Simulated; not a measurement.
# The gold atom (doublet): density functionals in def2-SVPD

What do functionals of several rungs give for the gold atom (doublet)?

Computed with an electronic-structure code, Gaussian basis. Level: def2-SVPD, all electrons in the functionals, frozen cores in the correlation of double hybrids and RPA.

The runs, in order: SPW92, PBE, BLYP, revPBE, r2SCAN, B97M-V, PBE0, B3LYP, r2SCANh, r2SCAN0, BHLYP, CAM-B3LYP, wB97X-V, wB97M-V, HSE06, B2PLYP, PBE-QIDH, RPA-PBE.

## (1) The atom

A free atom, in its lowest state of this spin that the program finds. No spin-orbit coupling is included. Elements past krypton take def2 core potentials.

1 atom, charge 0, spin multiplicity 2.

No dispersion term is added; B97M-V, wB97X-V, wB97M-V hold VV10 nonlocal correlation. B3LYP takes the VWN-RPA correlation. HSE06 is the plane-wave form.

## (2) SPW92 (unrestricted)

Contents of in.yaml:

```yaml
crystal:
  periodic: [false, false, false]
  atoms:
    - {symbol: Au, position_ang: [0.000000, 0.000000, 0.000000]}
basis:
  gaussian: {orbitals: def2-SVPD}
magnetization: {spin_polarized: true, initial_magnetization: 1}
hamiltonian: {xc: {name: SPW92}}
```

On the command line:

```console
> dft run in.yaml --threads 1 --pin off --events-out ev --progress --plain --max-ram 2393MiB
```

What it wrote:

```text
Functional definition: SPW92
  name "SPW92"
  cite "Dirac, Proc. Camb. Phil. Soc. 26, 376 (1930) doi:10.1017/S0305004100016108"
  cite "Slater, Phys. Rev. 81, 385 (1951) doi:10.1103/PhysRev.81.385"
  cite "Perdew & Wang, Phys. Rev. B 45, 13244 (1992) doi:10.1103/PhysRevB.45.13244"
  exchange = slater_x
  correlation = pw_c
312 factors; their error is unknown
mean field evaluation 1: about -3686.2994 eV, gradient 1.1e1 eV
mean field evaluation 2: about -3680.8150 eV, gradient 3.3e1 eV
mean field evaluation 4: about -3686.8925 eV, gradient 6.8e-1 eV
mean field evaluation 8: about -3686.8903 eV, gradient 3.1e-4 eV
mean field evaluation 16: about -3686.4442 eV, gradient 1.7e0 eV
mean field -3686.89033468 eV, -135.4907207354 hartree, gradient 4.6e-6 eV, S^2 0.750744; 1 other end points of the search recorded, 0 dependent functions left out
reference -3686.89036131 eV, -135.4907217140 hartree; 10, 9 occupied and 25, 26 virtual orbitals, 312 factors
Total energy: -3686.89036131 eV, -135.4907217140 hartree
```

It took 0.45 s on 1 thread of Arm Neoverse V2, shared host.

From the report: ⟨S²⟩ of the determinant 0.751 (pure doublet: 0.75).

## (3) PBE (unrestricted)

Changes to in.yaml since step 2:

```diff
@@ -7,2 +7,3 @@
 magnetization: {spin_polarized: true, initial_magnetization: 1}
-hamiltonian: {xc: {name: SPW92}}
+hamiltonian: {xc: {name: PBE}}
+output: {orbitals: {seedname: orbitals}}
```

Same command.

What it wrote:

```text
Functional definition: PBE
  name "PBE"
  cite "Perdew, Burke & Ernzerhof, Phys. Rev. Lett. 77, 3865 (1996) doi:10.1103/PhysRevLett.77.3865"
  parent pbe
  parameter kappa = 0.804
  parameter beta = 0.06672455060314922
  exchange = pbe_x(kappa = kappa, mu = beta*pi^2/3)
  correlation = pbe_c(beta = beta)
312 factors; their error is unknown
mean field evaluation 1: about -3692.8225 eV, gradient 1.4e1 eV
mean field evaluation 2: about -3686.4836 eV, gradient 3.6e1 eV
mean field evaluation 4: about -3693.6780 eV, gradient 5.7e-1 eV
mean field evaluation 8: about -3693.6751 eV, gradient 1.5e-4 eV
mean field evaluation 16: about -3693.5934 eV, gradient 4.2e0 eV
mean field -3693.67513282 eV, -135.7400574684 hartree, gradient 2.1e-5 eV, S^2 0.751183; 1 other end points of the search recorded, 0 dependent functions left out
reference -3693.67516740 eV, -135.7400587389 hartree; 10, 9 occupied and 25, 26 virtual orbitals, 312 factors
Total energy: -3693.67516740 eV, -135.7400587389 hartree
```

Wall time 0.87 s (1 thread of Arm Neoverse V2, shared host).

From the report: ⟨S²⟩ of the determinant 0.751 (pure doublet: 0.75).

## (4) BLYP (unrestricted)

Changes to in.yaml since step 3:

```diff
@@ -7,3 +7,2 @@
 magnetization: {spin_polarized: true, initial_magnetization: 1}
-hamiltonian: {xc: {name: PBE}}
-output: {orbitals: {seedname: orbitals}}
+hamiltonian: {xc: {name: BLYP}}
```

Launched as before.

What it wrote:

```text
Functional definition: BLYP
  name "BLYP"
  cite "Becke, Phys. Rev. A 38, 3098 (1988) doi:10.1103/PhysRevA.38.3098"
  cite "Lee, Yang & Parr, Phys. Rev. B 37, 785 (1988) doi:10.1103/PhysRevB.37.785"
  parameter beta = 0.0042
  parameter a = 0.04918
  parameter b = 0.132
  parameter c = 0.2533
  parameter d = 0.349
  exchange = b88_x(beta = beta)
  correlation = lyp_c(a = a, b = b, c = c, d = d)
312 factors; their error is unknown
mean field evaluation 1: about -3691.4545 eV, gradient 1.4e1 eV
mean field evaluation 2: about -3684.9337 eV, gradient 3.7e1 eV
mean field evaluation 4: about -3692.3000 eV, gradient 5.2e-1 eV
mean field evaluation 8: about -3692.2969 eV, gradient 8.6e-5 eV
mean field evaluation 16: about -3692.1961 eV, gradient 4.6e0 eV
mean field -3692.29694055 eV, -135.6894098366 hartree, gradient 2.6e-5 eV, S^2 0.750650; 1 other end points of the search recorded, 0 dependent functions left out
reference -3692.29715167 eV, -135.6894175951 hartree; 10, 9 occupied and 25, 26 virtual orbitals, 312 factors
Total energy: -3692.29715167 eV, -135.6894175951 hartree
```

Wall time 0.96 s (1 thread of Arm Neoverse V2, shared host).

From the report: ⟨S²⟩ of the determinant 0.751 (pure doublet: 0.75).

## (5) revPBE (unrestricted)

Changes to in.yaml since step 4:

```diff
@@ -7,2 +7,2 @@
 magnetization: {spin_polarized: true, initial_magnetization: 1}
-hamiltonian: {xc: {name: BLYP}}
+hamiltonian: {xc: {name: revPBE}}
```

Same command.

What it wrote:

```text
Functional definition: revPBE
  name "revPBE"
  cite "Zhang & Yang, Phys. Rev. Lett. 80, 890 (1998) doi:10.1103/PhysRevLett.80.890"
  cite "Perdew, Burke & Ernzerhof, Phys. Rev. Lett. 77, 3865 (1996) doi:10.1103/PhysRevLett.77.3865"
  parameter kappa = 1.245
  parameter beta = 0.06672455060314922
  exchange = pbe_x(kappa = kappa, mu = beta*pi^2/3)
  correlation = pbe_c(beta = beta)
312 factors; their error is unknown
mean field evaluation 1: about -3694.1326 eV, gradient 1.4e1 eV
mean field evaluation 2: about -3687.6265 eV, gradient 3.7e1 eV
mean field evaluation 4: about -3695.0397 eV, gradient 5.6e-1 eV
mean field evaluation 8: about -3695.0369 eV, gradient 2.6e-4 eV
mean field evaluation 16: about -3693.2106 eV, gradient 2.0e-2 eV
mean field -3695.03685550 eV, -135.7900998537 hartree, gradient 2.6e-5 eV, S^2 0.751529; 3 other end points of the search recorded, 0 dependent functions left out
reference -3695.03689848 eV, -135.7901014331 hartree; 10, 9 occupied and 25, 26 virtual orbitals, 312 factors
Total energy: -3695.03689848 eV, -135.7901014331 hartree
```

Wall time 1.3 s (1 thread of Arm Neoverse V2, shared host).

From the report: ⟨S²⟩ of the determinant 0.752 (pure doublet: 0.75).

## (6) r2SCAN (unrestricted)

Changes to in.yaml since step 5:

```diff
@@ -7,2 +7,2 @@
 magnetization: {spin_polarized: true, initial_magnetization: 1}
-hamiltonian: {xc: {name: revPBE}}
+hamiltonian: {xc: {name: r2SCAN}}
```

The command is unchanged.

What it wrote:

```text
Functional definition: r2SCAN
  name "r2SCAN"
  cite "Furness, Kaplan, Ning, Perdew & Sun, J. Phys. Chem. Lett. 11, 8208 (2020) doi:10.1021/acs.jpclett.0c02405"
  cite "Furness, Kaplan, Ning, Perdew & Sun, J. Phys. Chem. Lett. 11, 9248 (2020) doi:10.1021/acs.jpclett.0c03077"
  parent r2scan
  parameter k0 = 0.174
  parameter k1 = 0.065
  parameter a1 = 4.9479
  exchange = r2scan_x(k0 = k0, k1 = k1, a1 = a1)
  correlation = r2scan_c
312 factors; their error is unknown
mean field evaluation 1: about -3693.1483 eV, gradient 1.4e1 eV
mean field evaluation 2: about -3692.4148 eV, gradient 2.0e1 eV
mean field evaluation 4: about -3694.0519 eV, gradient 3.1e-2 eV
mean field evaluation 8: about -3694.0469 eV, gradient 4.9e-4 eV
mean field evaluation 16: about -3694.0462 eV, gradient 1.2e-1 eV
mean field -3694.04693572 eV, -135.7537209729 hartree, gradient 3.7e-5 eV, S^2 0.753124; 1 other end points of the search recorded, 0 dependent functions left out
reference -3694.04695064 eV, -135.7537215210 hartree; 10, 9 occupied and 25, 26 virtual orbitals, 312 factors
Total energy: -3694.04695064 eV, -135.7537215210 hartree
```

It took 2.1 s on 1 thread of Arm Neoverse V2, shared host.

From the report: ⟨S²⟩ of the determinant 0.753 (pure doublet: 0.75).

## (7) B97M-V (unrestricted)

Changes to in.yaml since step 6:

```diff
@@ -7,2 +7,2 @@
 magnetization: {spin_polarized: true, initial_magnetization: 1}
-hamiltonian: {xc: {name: r2SCAN}}
+hamiltonian: {xc: {name: B97M-V}}
```

The command is unchanged.

What it wrote, cut to the lines that bear on the results:

```text
Functional definition: B97M-V
  name "B97M-V"
  cite "Mardirossian & Head-Gordon, J. Chem. Phys. 142, 074111 (2015) doi:10.1063/1.4907719"
  cite "Becke, J. Chem. Phys. 107, 8554 (1997) doi:10.1063/1.475007"
  cite "Vydrov & Van Voorhis, J. Chem. Phys. 133, 244103 (2010) doi:10.1063/1.3521275"
  # Of w^i u^j: cxij and so on, Table III.
[...]
  gx(w, u) = cx00 + cx01*u + cx02*u^2 + (cx10 + cx11*u)*w
  gss(w, u) = css00 + css02*u^2 + css10*w + (css32*w^3 + css42*w^4)*u^2
  gos(w, u) = cos00 + cos01*u + cos03*u^3 + cos10*w + cos32*w^3*u^2
[...]
      + integral(e_c_pw_mod_opposite_spin*gos(b97_w_opposite, b97_u_opposite)) + vv10(b, c)
312 factors; their error is unknown
[...]
mean field -3692.20776764 eV, -135.6861327923 hartree, gradient 7.6e-5 eV, S^2 0.750878; 1 other end points of the search recorded, 0 dependent functions left out
reference -3692.20781340 eV, -135.6861344742 hartree; 10, 9 occupied and 25, 26 virtual orbitals, 312 factors
Total energy: -3692.20781340 eV, -135.6861344742 hartree
```

Wall time 2.9 s (1 thread of Arm Neoverse V2, shared host).

From the report: ⟨S²⟩ of the determinant 0.751 (pure doublet: 0.75).

## (8) PBE0 (unrestricted)

Changes to in.yaml since step 7:

```diff
@@ -7,2 +7,3 @@
 magnetization: {spin_polarized: true, initial_magnetization: 1}
-hamiltonian: {xc: {name: B97M-V}}
+hamiltonian: {xc: {name: PBE0}}
+output: {orbitals: {seedname: orbitals}}
```

Launched as before.

What it wrote:

```text
Functional definition: PBE0
  name "PBE0"
  cite "Adamo & Barone, J. Chem. Phys. 110, 6158 (1999) doi:10.1063/1.478522"
  cite "Perdew, Burke & Ernzerhof, Phys. Rev. Lett. 77, 3865 (1996) doi:10.1103/PhysRevLett.77.3865"
  parent pbe
  parameter a = 0.25
  parameter kappa = 0.804
  parameter beta = 0.06672455060314922
  exchange = (1 - a)*pbe_x(kappa = kappa, mu = beta*pi^2/3) + a*exact_x
  correlation = pbe_c(beta = beta)
216 factors; integrals over basis functions are off by at most 1.8e-4 eV
mean field evaluation 1: about -3691.6198 eV, gradient 1.4e1 eV
mean field evaluation 2: about -3691.3078 eV, gradient 1.7e1 eV
mean field evaluation 4: about -3692.4923 eV, gradient 3.9e-1 eV
mean field evaluation 8: about -3692.4968 eV, gradient 6.0e-3 eV
mean field -3692.49684134 eV, -135.6967560550 hartree, gradient 2.5e-5 eV, S^2 0.751354; 0 other end points of the search recorded, 0 dependent functions left out
reference -3692.49686691 eV, -135.6967569947 hartree; 10, 9 occupied and 25, 26 virtual orbitals, 216 factors
Total energy: -3692.49686691 eV, -135.6967569947 hartree
```

It took 0.96 s on 1 thread of Arm Neoverse V2, shared host.

From the report: ⟨S²⟩ of the determinant 0.751 (pure doublet: 0.75).

## (9) B3LYP (unrestricted)

Changes to in.yaml since step 8:

```diff
@@ -7,3 +7,2 @@
 magnetization: {spin_polarized: true, initial_magnetization: 1}
-hamiltonian: {xc: {name: PBE0}}
-output: {orbitals: {seedname: orbitals}}
+hamiltonian: {xc: {name: B3LYP}}
```

Launched as before.

What it wrote, cut to the lines that bear on the results:

```text
Functional definition: B3LYP
  name "B3LYP"
  cite "Stephens, Devlin, Chabalowski & Frisch, J. Phys. Chem. 98, 11623 (1994) doi:10.1021/j100096a001"
  cite "Becke, Phys. Rev. A 38, 3098 (1988) doi:10.1103/PhysRevA.38.3098"
  cite "Lee, Yang & Parr, Phys. Rev. B 37, 785 (1988) doi:10.1103/PhysRevB.37.785"
  cite "Vosko, Wilk & Nusair, Can. J. Phys. 58, 1200 (1980) doi:10.1139/p80-159"
[...]
216 factors; integrals over basis functions are off by at most 1.8e-4 eV
[...]
mean field -3694.08320002 eV, -135.7550536612 hartree, gradient 8.3e-5 eV, S^2 0.750686; 0 other end points of the search recorded, 0 dependent functions left out
reference -3694.08335714 eV, -135.7550594352 hartree; 10, 9 occupied and 25, 26 virtual orbitals, 216 factors
Total energy: -3694.08335714 eV, -135.7550594352 hartree
```

Run time: 0.9 s. Hardware: 1 thread of Arm Neoverse V2, shared host.

From the report: ⟨S²⟩ of the determinant 0.751 (pure doublet: 0.75).

## (10) r2SCANh (unrestricted)

Changes to in.yaml since step 9:

```diff
@@ -7,2 +7,2 @@
 magnetization: {spin_polarized: true, initial_magnetization: 1}
-hamiltonian: {xc: {name: B3LYP}}
+hamiltonian: {xc: {name: r2SCANh}}
```

Same command.

What it wrote, cut to the lines that bear on the results:

```text
Functional definition: r2SCANh
  name "r2SCANh"
  cite "Bursch, Neugebauer, Ehlert & Grimme, J. Chem. Phys. 156, 134105 (2022) doi:10.1063/5.0086040"
  cite "Furness, Kaplan, Ning, Perdew & Sun, J. Phys. Chem. Lett. 11, 8208 (2020) doi:10.1021/acs.jpclett.0c02405"
  cite "Furness, Kaplan, Ning, Perdew & Sun, J. Phys. Chem. Lett. 11, 9248 (2020) doi:10.1021/acs.jpclett.0c03077"
  parent r2scan
[...]
216 factors; integrals over basis functions are off by at most 1.8e-4 eV
[...]
mean field -3693.42997742 eV, -135.7310481734 hartree, gradient 6.5e-5 eV, S^2 0.752928; 2 other end points of the search recorded, 0 dependent functions left out
reference -3693.42999081 eV, -135.7310486654 hartree; 10, 9 occupied and 25, 26 virtual orbitals, 216 factors
Total energy: -3693.42999081 eV, -135.7310486654 hartree
```

Run time: 2.2 s. Hardware: 1 thread of Arm Neoverse V2, shared host.

From the report: ⟨S²⟩ of the determinant 0.753 (pure doublet: 0.75).

(Part 1 of 2 ends here.)
